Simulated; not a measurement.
**MoClO (doublet): PBE, r2SCAN, PBE0, B3LYP, wB97M-V, B2PLYP, RPA-PBE over vertical spin and charge gaps, def2-SVP**

How well do these functionals follow the top wave-function level for MoClO (doublet) over vertical spin and charge gaps?

Computed with an electronic-structure code, Gaussian basis. Level: def2-SVP, all electrons in the functionals, frozen cores in the correlation of double hybrids and RPA.

To be run: PBE, r2SCAN, PBE0, B3LYP, wB97M-V, B2PLYP, RPA-PBE, at charge 0, doublet; charge 0, quartet; charge 1, singlet; charge 1, triplet.

7 further runs of the same task are left out: 2 for a known fault of the program, 5 set aside as unsound or not needed.

## (1) The geometry

The geometry is a PBE0/def2-TZVP stationary point (not a proven minimum). No spin-orbit coupling is included. Elements past krypton take def2 core potentials.

3 atoms, charge 0, spin multiplicity 2.

Atoms are counted from 1 here; the program's logs count them from 0.

Bond lengths: Mo1–O2 1.666 Å, Mo1–Cl3 2.338 Å. Angles: O2–Mo1–Cl3 180.0°.

No dispersion term is added; wB97M-V holds VV10 nonlocal correlation. B3LYP takes the VWN-RPA correlation.

The geometry shown and the zero of energy belong to the point charge 0, doublet. The yardstick, UCCSD(T), and other wave-function levels (R restricted, U unrestricted, valence and pair active spaces) come from earlier runs.

## (2) PBE, charge 0, doublet

Contents of in.yaml:

```yaml
crystal:
  periodic: [false, false, false]
  atoms:
    - {symbol: Mo, position_ang: [0.000000, 0.000000, -0.223933]}
    - {symbol: O, position_ang: [0.000000, 0.000000, -1.890133]}
    - {symbol: Cl, position_ang: [0.000000, 0.000000, 2.114067]}
basis:
  gaussian: {orbitals: def2-SVP}
magnetization: {spin_polarized: true, initial_magnetization: 1}
hamiltonian: {xc: {name: PBE}}
output: {orbitals: {seedname: orbitals}}
```

On the command line:

```console
> dft run in.yaml --threads 1 --pin off --events-out ev --progress --plain --max-ram 4096MiB --backend cpu
```

The program printed, shortened:

```text
Functional definition: PBE
  name "PBE"
  cite "Perdew, Burke & Ernzerhof, Phys. Rev. Lett. 77, 3865 (1996) doi:10.1103/PhysRevLett.77.3865"
  parent pbe
[...]
641 factors; their error is unknown
[...]
mean field -16413.83652901 eV, -603.1973667431 hartree, gradient 2.3e-5 eV, S^2 1.603982; 10 other end points of the search recorded, 0 dependent functions left out
reference -16413.83657840 eV, -603.1973685581 hartree; 20, 19 occupied and 43, 44 virtual orbitals, 641 factors
Total energy: -16413.83657840 eV, -603.1973685581 hartree
```

Wall time 10 s (1 thread of AMD EPYC 7R13, shared host).

From the report: ⟨S²⟩ of the determinant 1.604 (pure doublet: 0.75). The determinant is far from a pure spin state, so its energy mixes those of several spin states (harmless only where they are near-degenerate, as at dissociation).

## (3) PBE, charge 0, quartet

in.yaml, as its differences from that of step 2:

```diff
@@ -8,3 +8,3 @@
   gaussian: {orbitals: def2-SVP}
-magnetization: {spin_polarized: true, initial_magnetization: 1}
+magnetization: {spin_polarized: true, initial_magnetization: 3}
 hamiltonian: {xc: {name: PBE}}
```

The command is unchanged.

The program printed, shortened:

```text
Functional definition: PBE
  name "PBE"
  cite "Perdew, Burke & Ernzerhof, Phys. Rev. Lett. 77, 3865 (1996) doi:10.1103/PhysRevLett.77.3865"
  parent pbe
[...]
641 factors; their error is unknown
[...]
mean field -16414.34957072 eV, -603.2162206782 hartree, gradient 3.6e-5 eV, S^2 3.778446; 0 other end points of the search recorded, 0 dependent functions left out
reference -16414.34962167 eV, -603.2162225507 hartree; 21, 18 occupied and 42, 45 virtual orbitals, 641 factors
Total energy: -16414.34962167 eV, -603.2162225507 hartree
```

It took 1.6 s on 1 thread of AMD EPYC 7R13, shared host.

From the report: ⟨S²⟩ of the determinant 3.778 (pure quartet: 3.75).

From charge 0, doublet: -11.8 kcal/mol.

## (4) PBE, charge 1, singlet

in.yaml, as its differences from that of step 3:

```diff
@@ -8,3 +8,4 @@
   gaussian: {orbitals: def2-SVP}
-magnetization: {spin_polarized: true, initial_magnetization: 3}
+total_charge: 1
+magnetization: {spin_polarized: true, initial_magnetization: 0}
 hamiltonian: {xc: {name: PBE}}
```

The command is unchanged.

The program printed, shortened:

```text
Functional definition: PBE
  name "PBE"
  cite "Perdew, Burke & Ernzerhof, Phys. Rev. Lett. 77, 3865 (1996) doi:10.1103/PhysRevLett.77.3865"
  parent pbe
[...]
641 factors; their error is unknown
[...]
mean field -16405.34012372 eV, -602.8851296077 hartree, gradient 8.5e-5 eV, S^2 1.000655; 9 other end points of the search recorded, 0 dependent functions left out
reference -16405.34017642 eV, -602.8851315446 hartree; 19, 19 occupied and 44, 44 virtual orbitals, 641 factors
Total energy: -16405.34017642 eV, -602.8851315446 hartree
```

Wall time 11 s (1 thread of AMD EPYC 7R13, shared host).

From the report: ⟨S²⟩ of the determinant 1.001 (pure singlet: 0.00). The determinant is far from a pure spin state, so its energy mixes those of several spin states (harmless only where they are near-degenerate, as at dissociation).

From charge 0, doublet: +195.9 kcal/mol.

## (5) PBE, charge 1, triplet

in.yaml, as its differences from that of step 4:

```diff
@@ -9,3 +9,3 @@
 total_charge: 1
-magnetization: {spin_polarized: true, initial_magnetization: 0}
+magnetization: {spin_polarized: true, initial_magnetization: 2}
 hamiltonian: {xc: {name: PBE}}
```

Launched as before.

The program printed, shortened:

```text
Functional definition: PBE
  name "PBE"
  cite "Perdew, Burke & Ernzerhof, Phys. Rev. Lett. 77, 3865 (1996) doi:10.1103/PhysRevLett.77.3865"
  parent pbe
[...]
641 factors; their error is unknown
[...]
mean field -16405.70043497 eV, -602.8983708020 hartree, gradient 2.6e-5 eV, S^2 2.045905; 1 other end points of the search recorded, 0 dependent functions left out
reference -16405.70048775 eV, -602.8983727417 hartree; 20, 18 occupied and 43, 45 virtual orbitals, 641 factors
Total energy: -16405.70048775 eV, -602.8983727417 hartree
```

Wall time 2.6 s (1 thread of AMD EPYC 7R13, shared host).

From the report: ⟨S²⟩ of the determinant 2.046 (pure triplet: 2.00).

From charge 0, doublet: +187.6 kcal/mol.

## (6) r2SCAN, charge 0, doublet

in.yaml, as its differences from that of step 5:

```diff
@@ -8,5 +8,3 @@
   gaussian: {orbitals: def2-SVP}
-total_charge: 1
-magnetization: {spin_polarized: true, initial_magnetization: 2}
-hamiltonian: {xc: {name: PBE}}
-output: {orbitals: {seedname: orbitals}}
+magnetization: {spin_polarized: true, initial_magnetization: 1}
+hamiltonian: {xc: {name: r2SCAN}}
```

Launched as before.

The program printed, shortened:

```text
Functional definition: r2SCAN
  name "r2SCAN"
  cite "Furness, Kaplan, Ning, Perdew & Sun, J. Phys. Chem. Lett. 11, 8208 (2020) doi:10.1021/acs.jpclett.0c02405"
  cite "Furness, Kaplan, Ning, Perdew & Sun, J. Phys. Chem. Lett. 11, 9248 (2020) doi:10.1021/acs.jpclett.0c03077"
  parent r2scan
[...]
641 factors; their error is unknown
[...]
mean field -16419.42711488 eV, -603.4028169842 hartree, gradient 1.6e-5 eV, S^2 1.661725; 4 other end points of the search recorded, 0 dependent functions left out
reference -16419.42714434 eV, -603.4028180670 hartree; 20, 19 occupied and 43, 44 virtual orbitals, 641 factors
Total energy: -16419.42714434 eV, -603.4028180670 hartree
```

Wall time 8 s (1 thread of AMD EPYC 7R13, shared host).

From the report: ⟨S²⟩ of the determinant 1.662 (pure doublet: 0.75). The determinant is far from a pure spin state, so its energy mixes those of several spin states (harmless only where they are near-degenerate, as at dissociation).

## (7) r2SCAN, charge 0, quartet

in.yaml, as its differences from that of step 6:

```diff
@@ -8,3 +8,4 @@
   gaussian: {orbitals: def2-SVP}
-magnetization: {spin_polarized: true, initial_magnetization: 1}
+magnetization: {spin_polarized: true, initial_magnetization: 3}
 hamiltonian: {xc: {name: r2SCAN}}
+output: {forces: true}
```

Launched as before.

The program printed:

```text
Functional definition: r2SCAN
  name "r2SCAN"
  cite "Furness, Kaplan, Ning, Perdew & Sun, J. Phys. Chem. Lett. 11, 8208 (2020) doi:10.1021/acs.jpclett.0c02405"
  cite "Furness, Kaplan, Ning, Perdew & Sun, J. Phys. Chem. Lett. 11, 9248 (2020) doi:10.1021/acs.jpclett.0c03077"
  parent r2scan
  parameter k0 = 0.174
  parameter k1 = 0.065
  parameter a1 = 4.9479
  exchange = r2scan_x(k0 = k0, k1 = k1, a1 = a1)
  correlation = r2scan_c
641 factors; their error is unknown
mean field evaluation 1: about -16413.8177 eV, gradient 4.0e1 eV
mean field evaluation 2: about -16280.4657 eV, gradient 1.5e2 eV
mean field evaluation 4: about -16419.3850 eV, gradient 1.0e1 eV
mean field evaluation 8: about -16420.0542 eV, gradient 1.2e-1 eV
mean field evaluation 16: about -16420.0319 eV, gradient 3.7e-4 eV
mean field -16420.03188967 eV, -603.4250420480 hartree, gradient 3.5e-5 eV, S^2 3.799516; 0 other end points of the search recorded, 0 dependent functions left out
the calculation of the forces begins
reference -16420.03191960 eV, -603.4250431479 hartree; 21, 18 occupied and 42, 45 virtual orbitals, 641 factors
Total energy: -16420.03191960 eV, -603.4250431479 hartree
Atom 0 at     0.000000     0.000000    -0.223933 Å, force     0.000000     0.000000     1.515146 eV/Å
Atom 1 at     0.000000     0.000000    -1.890133 Å, force    -0.000000    -0.000000    -1.590399 eV/Å
Atom 2 at     0.000000     0.000000     2.114067 Å, force    -0.000000    -0.000000     0.075253 eV/Å
Dipole moment:     0.000000     0.000000    -0.054465 e Å
```

It took 4 s on 1 thread of AMD EPYC 7R13, shared host.

From the report: ⟨S²⟩ of the determinant 3.800 (pure quartet: 3.75).

From charge 0, doublet: -13.9 kcal/mol.

## (8) r2SCAN, charge 1, singlet

in.yaml, as its differences from that of step 7:

```diff
@@ -8,4 +8,4 @@
   gaussian: {orbitals: def2-SVP}
-magnetization: {spin_polarized: true, initial_magnetization: 3}
+total_charge: 1
+magnetization: {spin_polarized: true, initial_magnetization: 0}
 hamiltonian: {xc: {name: r2SCAN}}
-output: {forces: true}
```

Launched as before.

The program printed, shortened:

```text
Functional definition: r2SCAN
  name "r2SCAN"
  cite "Furness, Kaplan, Ning, Perdew & Sun, J. Phys. Chem. Lett. 11, 8208 (2020) doi:10.1021/acs.jpclett.0c02405"
  cite "Furness, Kaplan, Ning, Perdew & Sun, J. Phys. Chem. Lett. 11, 9248 (2020) doi:10.1021/acs.jpclett.0c03077"
  parent r2scan
[...]
641 factors; their error is unknown
[...]
mean field -16410.78968865 eV, -603.0853974250 hartree, gradient 1.9e-5 eV, S^2 1.001578; 8 other end points of the search recorded, 0 dependent functions left out
reference -16410.78971678 eV, -603.0853984589 hartree; 19, 19 occupied and 44, 44 virtual orbitals, 641 factors
Total energy: -16410.78971678 eV, -603.0853984589 hartree
```

It took 32 s on 1 thread of AMD EPYC 7R13, shared host.

From the report: ⟨S²⟩ of the determinant 1.002 (pure singlet: 0.00). The determinant is far from a pure spin state, so its energy mixes those of several spin states (harmless only where they are near-degenerate, as at dissociation).

From charge 0, doublet: +199.2 kcal/mol.

## (9) r2SCAN, charge 1, triplet

in.yaml, as its differences from that of step 8:

```diff
@@ -9,3 +9,3 @@
 total_charge: 1
-magnetization: {spin_polarized: true, initial_magnetization: 0}
+magnetization: {spin_polarized: true, initial_magnetization: 2}
 hamiltonian: {xc: {name: r2SCAN}}
```

Launched as before.

The program printed, shortened:

```text
Functional definition: r2SCAN
  name "r2SCAN"
  cite "Furness, Kaplan, Ning, Perdew & Sun, J. Phys. Chem. Lett. 11, 8208 (2020) doi:10.1021/acs.jpclett.0c02405"
  cite "Furness, Kaplan, Ning, Perdew & Sun, J. Phys. Chem. Lett. 11, 9248 (2020) doi:10.1021/acs.jpclett.0c03077"
  parent r2scan
[...]
641 factors; their error is unknown
[...]
mean field -16411.08195035 eV, -603.0961378445 hartree, gradient 3.1e-5 eV, S^2 2.087461; 0 other end points of the search recorded, 0 dependent functions left out
reference -16411.08197909 eV, -603.0961389008 hartree; 20, 18 occupied and 43, 45 virtual orbitals, 641 factors
Total energy: -16411.08197909 eV, -603.0961389008 hartree
```

Run time: 3.6 s. Hardware: 1 thread of AMD EPYC 7R13, shared host.

From the report: ⟨S²⟩ of the determinant 2.087 (pure triplet: 2.00).

From charge 0, doublet: +192.4 kcal/mol.

## (10) PBE0, charge 0, doublet

in.yaml, as its differences from that of step 9:

```diff
@@ -8,4 +8,4 @@
   gaussian: {orbitals: def2-SVP}
-total_charge: 1
-magnetization: {spin_polarized: true, initial_magnetization: 2}
-hamiltonian: {xc: {name: r2SCAN}}
+magnetization: {spin_polarized: true, initial_magnetization: 1}
+hamiltonian: {xc: {name: PBE0}}
+output: {orbitals: {seedname: orbitals}}
```

Same command.

The program printed, shortened:

```text
Functional definition: PBE0
  name "PBE0"
  cite "Adamo & Barone, J. Chem. Phys. 110, 6158 (1999) doi:10.1063/1.478522"
  cite "Perdew, Burke & Ernzerhof, Phys. Rev. Lett. 77, 3865 (1996) doi:10.1103/PhysRevLett.77.3865"
  parent pbe
[...]
615 factors; integrals over basis functions are off by at most 1.1e-3 eV
[...]
mean field -16413.40053641 eV, -603.1813443105 hartree, gradient 7.4e-6 eV, S^2 1.547475; 4 other end points of the search recorded, 0 dependent functions left out
reference -16413.40057391 eV, -603.1813456888 hartree; 20, 19 occupied and 43, 44 virtual orbitals, 615 factors
Total energy: -16413.40057391 eV, -603.1813456888 hartree
```

It took 3.8 s on 1 thread of AMD EPYC 7R13, shared host.

From the report: ⟨S²⟩ of the determinant 1.547 (pure doublet: 0.75). The determinant is far from a pure spin state, so its energy mixes those of several spin states (harmless only where they are near-degenerate, as at dissociation).

## (11) PBE0, charge 0, quartet

in.yaml, as its differences from that of step 10:

```diff
@@ -8,4 +8,4 @@
   gaussian: {orbitals: def2-SVP}
-magnetization: {spin_polarized: true, initial_magnetization: 1}
+magnetization: {spin_polarized: true, initial_magnetization: 3}
 hamiltonian: {xc: {name: PBE0}}
-output: {orbitals: {seedname: orbitals}}
+output: {forces: true, orbitals: {seedname: orbitals}}
```

The command is unchanged.

The program printed:

```text
Functional definition: PBE0
  name "PBE0"
  cite "Adamo & Barone, J. Chem. Phys. 110, 6158 (1999) doi:10.1063/1.478522"
  cite "Perdew, Burke & Ernzerhof, Phys. Rev. Lett. 77, 3865 (1996) doi:10.1103/PhysRevLett.77.3865"
  parent pbe
  parameter a = 0.25
  parameter kappa = 0.804
  parameter beta = 0.06672455060314922
  exchange = (1 - a)*pbe_x(kappa = kappa, mu = beta*pi^2/3) + a*exact_x
  correlation = pbe_c(beta = beta)
615 factors; integrals over basis functions are off by at most 1.1e-3 eV
mean field evaluation 1: about -16408.0811 eV, gradient 3.9e1 eV
mean field evaluation 2: about -16315.1901 eV, gradient 1.5e2 eV
mean field evaluation 4: about -16413.7974 eV, gradient 3.1e0 eV
mean field evaluation 8: about -16413.9542 eV, gradient 6.8e-1 eV
mean field evaluation 16: about -16413.9635 eV, gradient 1.3e-3 eV
mean field -16413.96351824 eV, -603.2020335113 hartree, gradient 2.9e-5 eV, S^2 3.794381; 1 other end points of the search recorded, 0 dependent functions left out
the calculation of the forces begins
reference -16413.96355679 eV, -603.2020349278 hartree; 21, 18 occupied and 42, 45 virtual orbitals, 615 factors
Total energy: -16413.96355679 eV, -603.2020349278 hartree
Atom 0 at     0.000000     0.000000    -0.223933 Å, force    -0.000000     0.000000     0.843635 eV/Å
Atom 1 at     0.000000     0.000000    -1.890133 Å, force     0.000000    -0.000000    -0.802577 eV/Å
Atom 2 at     0.000000     0.000000     2.114067 Å, force     0.000000     0.000000    -0.041057 eV/Å
Dipole moment:     0.000000     0.000000    -0.046955 e Å
```

Wall time 3 s (1 thread of AMD EPYC 7R13, shared host).

From the report: ⟨S²⟩ of the determinant 3.794 (pure quartet: 3.75).

From charge 0, doublet: -13.0 kcal/mol.

## (12) PBE0, charge 1, singlet

in.yaml, as its differences from that of step 11:

```diff
@@ -8,4 +8,5 @@
   gaussian: {orbitals: def2-SVP}
-magnetization: {spin_polarized: true, initial_magnetization: 3}
+total_charge: 1
+magnetization: {spin_polarized: true, initial_magnetization: 0}
 hamiltonian: {xc: {name: PBE0}}
-output: {forces: true, orbitals: {seedname: orbitals}}
+output: {orbitals: {seedname: orbitals}}
```

Same command.

The program printed, shortened:

```text
Functional definition: PBE0
  name "PBE0"
  cite "Adamo & Barone, J. Chem. Phys. 110, 6158 (1999) doi:10.1063/1.478522"
  cite "Perdew, Burke & Ernzerhof, Phys. Rev. Lett. 77, 3865 (1996) doi:10.1103/PhysRevLett.77.3865"
  parent pbe
[...]
615 factors; integrals over basis functions are off by at most 1.1e-3 eV
[...]
mean field -16404.71909964 eV, -602.8623073939 hartree, gradient 6.8e-5 eV, S^2 1.001331; 3 other end points of the search recorded, 0 dependent functions left out
reference -16404.71913961 eV, -602.8623088625 hartree; 19, 19 occupied and 44, 44 virtual orbitals, 615 factors
Total energy: -16404.71913961 eV, -602.8623088625 hartree
```

Wall time 4.8 s (1 thread of AMD EPYC 7R13, shared host).

From the report: ⟨S²⟩ of the determinant 1.001 (pure singlet: 0.00). The determinant is far from a pure spin state, so its energy mixes those of several spin states (harmless only where they are near-degenerate, as at dissociation).

From charge 0, doublet: +200.2 kcal/mol.

## (13) PBE0, charge 1, triplet

in.yaml, as its differences from that of step 12:

```diff
@@ -9,3 +9,3 @@
 total_charge: 1
-magnetization: {spin_polarized: true, initial_magnetization: 0}
+magnetization: {spin_polarized: true, initial_magnetization: 2}
 hamiltonian: {xc: {name: PBE0}}
```

Launched as before.

The program printed, shortened:

```text
Functional definition: PBE0
  name "PBE0"
  cite "Adamo & Barone, J. Chem. Phys. 110, 6158 (1999) doi:10.1063/1.478522"
  cite "Perdew, Burke & Ernzerhof, Phys. Rev. Lett. 77, 3865 (1996) doi:10.1103/PhysRevLett.77.3865"
  parent pbe
[...]
615 factors; integrals over basis functions are off by at most 1.1e-3 eV
[...]
mean field -16405.09214143 eV, -602.8760164265 hartree, gradient 2.9e-5 eV, S^2 2.064652; 0 other end points of the search recorded, 0 dependent functions left out
reference -16405.09218143 eV, -602.8760178965 hartree; 20, 18 occupied and 43, 45 virtual orbitals, 615 factors
Total energy: -16405.09218143 eV, -602.8760178965 hartree
```

It took 2.4 s on 1 thread of AMD EPYC 7R13, shared host.

From the report: ⟨S²⟩ of the determinant 2.065 (pure triplet: 2.00).

From charge 0, doublet: +191.6 kcal/mol.

The fields below are evaluated on a grid from the run's orbitals.

Frontier orbitals at PBE0/def2-SVP (alpha spin), with the share of their density that lies nearest to each atom:

```
orbital  energy (eV)                     lies on
 HOMO-1       -15.14  Cl3 84 %; O2 10 %; Mo1 6 %
   HOMO       -15.14  Cl3 84 %; O2 10 %; Mo1 6 %
   LUMO       -11.02           Mo1 77 %; O2 20 %
```

ELF in a plane through or near 3 of the atoms.

Ten even steps from ' ' (0.00) to '@' (0.89):
```
                                                        
                                                        
                                  ..........            
              ......            ..--======--::          
            ..::::::            ::==++++++==--..        
          ..::==++==..  ........--++########**--..      
          --++######::..--==--..--**@@@@@@@@##++--..    
        ..==##@@@@%%==--##%%##::--##@@@@%%@@@@**==..    
        ..**%%@@##%%++++%%##%%==--##**::::##@@##++::    
        ::**@@%%..++****++..****--##==**@@++@@##++::    
        ::**@@%%::==****++  ****--##==**@@++@@##++::    
        ..**%%@@##%%++++%%##%%==--##**::::##@@##++::    
        ..==##@@@@%%==--**%%##::--##@@%%%%@@@@**==..    
          --++######::..--==--..--**@@@@@@%%##++--..    
          ..::==++==..  ........--**########**--..      
            ..::::::            ::==++++++==--..        
              ......            ..--======--::          
                                  ..........            
                                                        
                                                        
```
The map spans 9.4 Å across and 5.2 Å up, centred on the molecule. Atoms in the plane (x, y in Å): Mo1 (-0.2, 0.0), O2 (-1.9, 0.0), Cl3 (2.1, 0.0).

log10 of the density (e/Å³) in the same plane.

Ten even steps from ' ' (-4.0) to '@' (1.8):
```
                    ......................              
              ........::::::::::::::::::::::..          
            ..::::::::::--------------------::....      
          ::::------------==------==========--::::..    
        ..::----==============================--::..    
      ..::--====++++==++++++++====++++++++++====--::    
      ..::====++++++++++******++++++********++==--::..  
      ::--==++**##******######**++****####****++==--..  
    ..::--++**##%%######%%%%%%******##%%%%##**++==--::  
    ..::==++**%%%%%%########%%##****##@@@@##**++==--::  
    ..::==++**%%%%%%######**%%##****##@@@@##**++==--::  
    ..::--++**##%%######%%%%%%******########**++==--::  
      ::--==++**##******######**++****####****++==--..  
      ..::==++++****++++******++++++********++==--::..  
      ..::--====++++==++++++++====++++++++++====--::    
        ..::----==============================--::..    
          ::::------------====----==========--::::..    
            ..::::::::::--------------------::....      
              ........::::::::::::::::::::....          
                    ......................              
```
The map spans 9.4 Å across and 5.2 Å up, centred on the molecule. Atoms in the plane (x, y in Å): Mo1 (-0.2, 0.0), O2 (-1.9, 0.0), Cl3 (2.1, 0.0).

On the surface of density 0.002 e/bohr³ the electrostatic potential runs from 3.62 V near Cl3 to 9.53 V near Mo1.

The spin density lies nearest to Mo1 84 %; O2 12 % (beta excess).

[end of part 1 of 3]
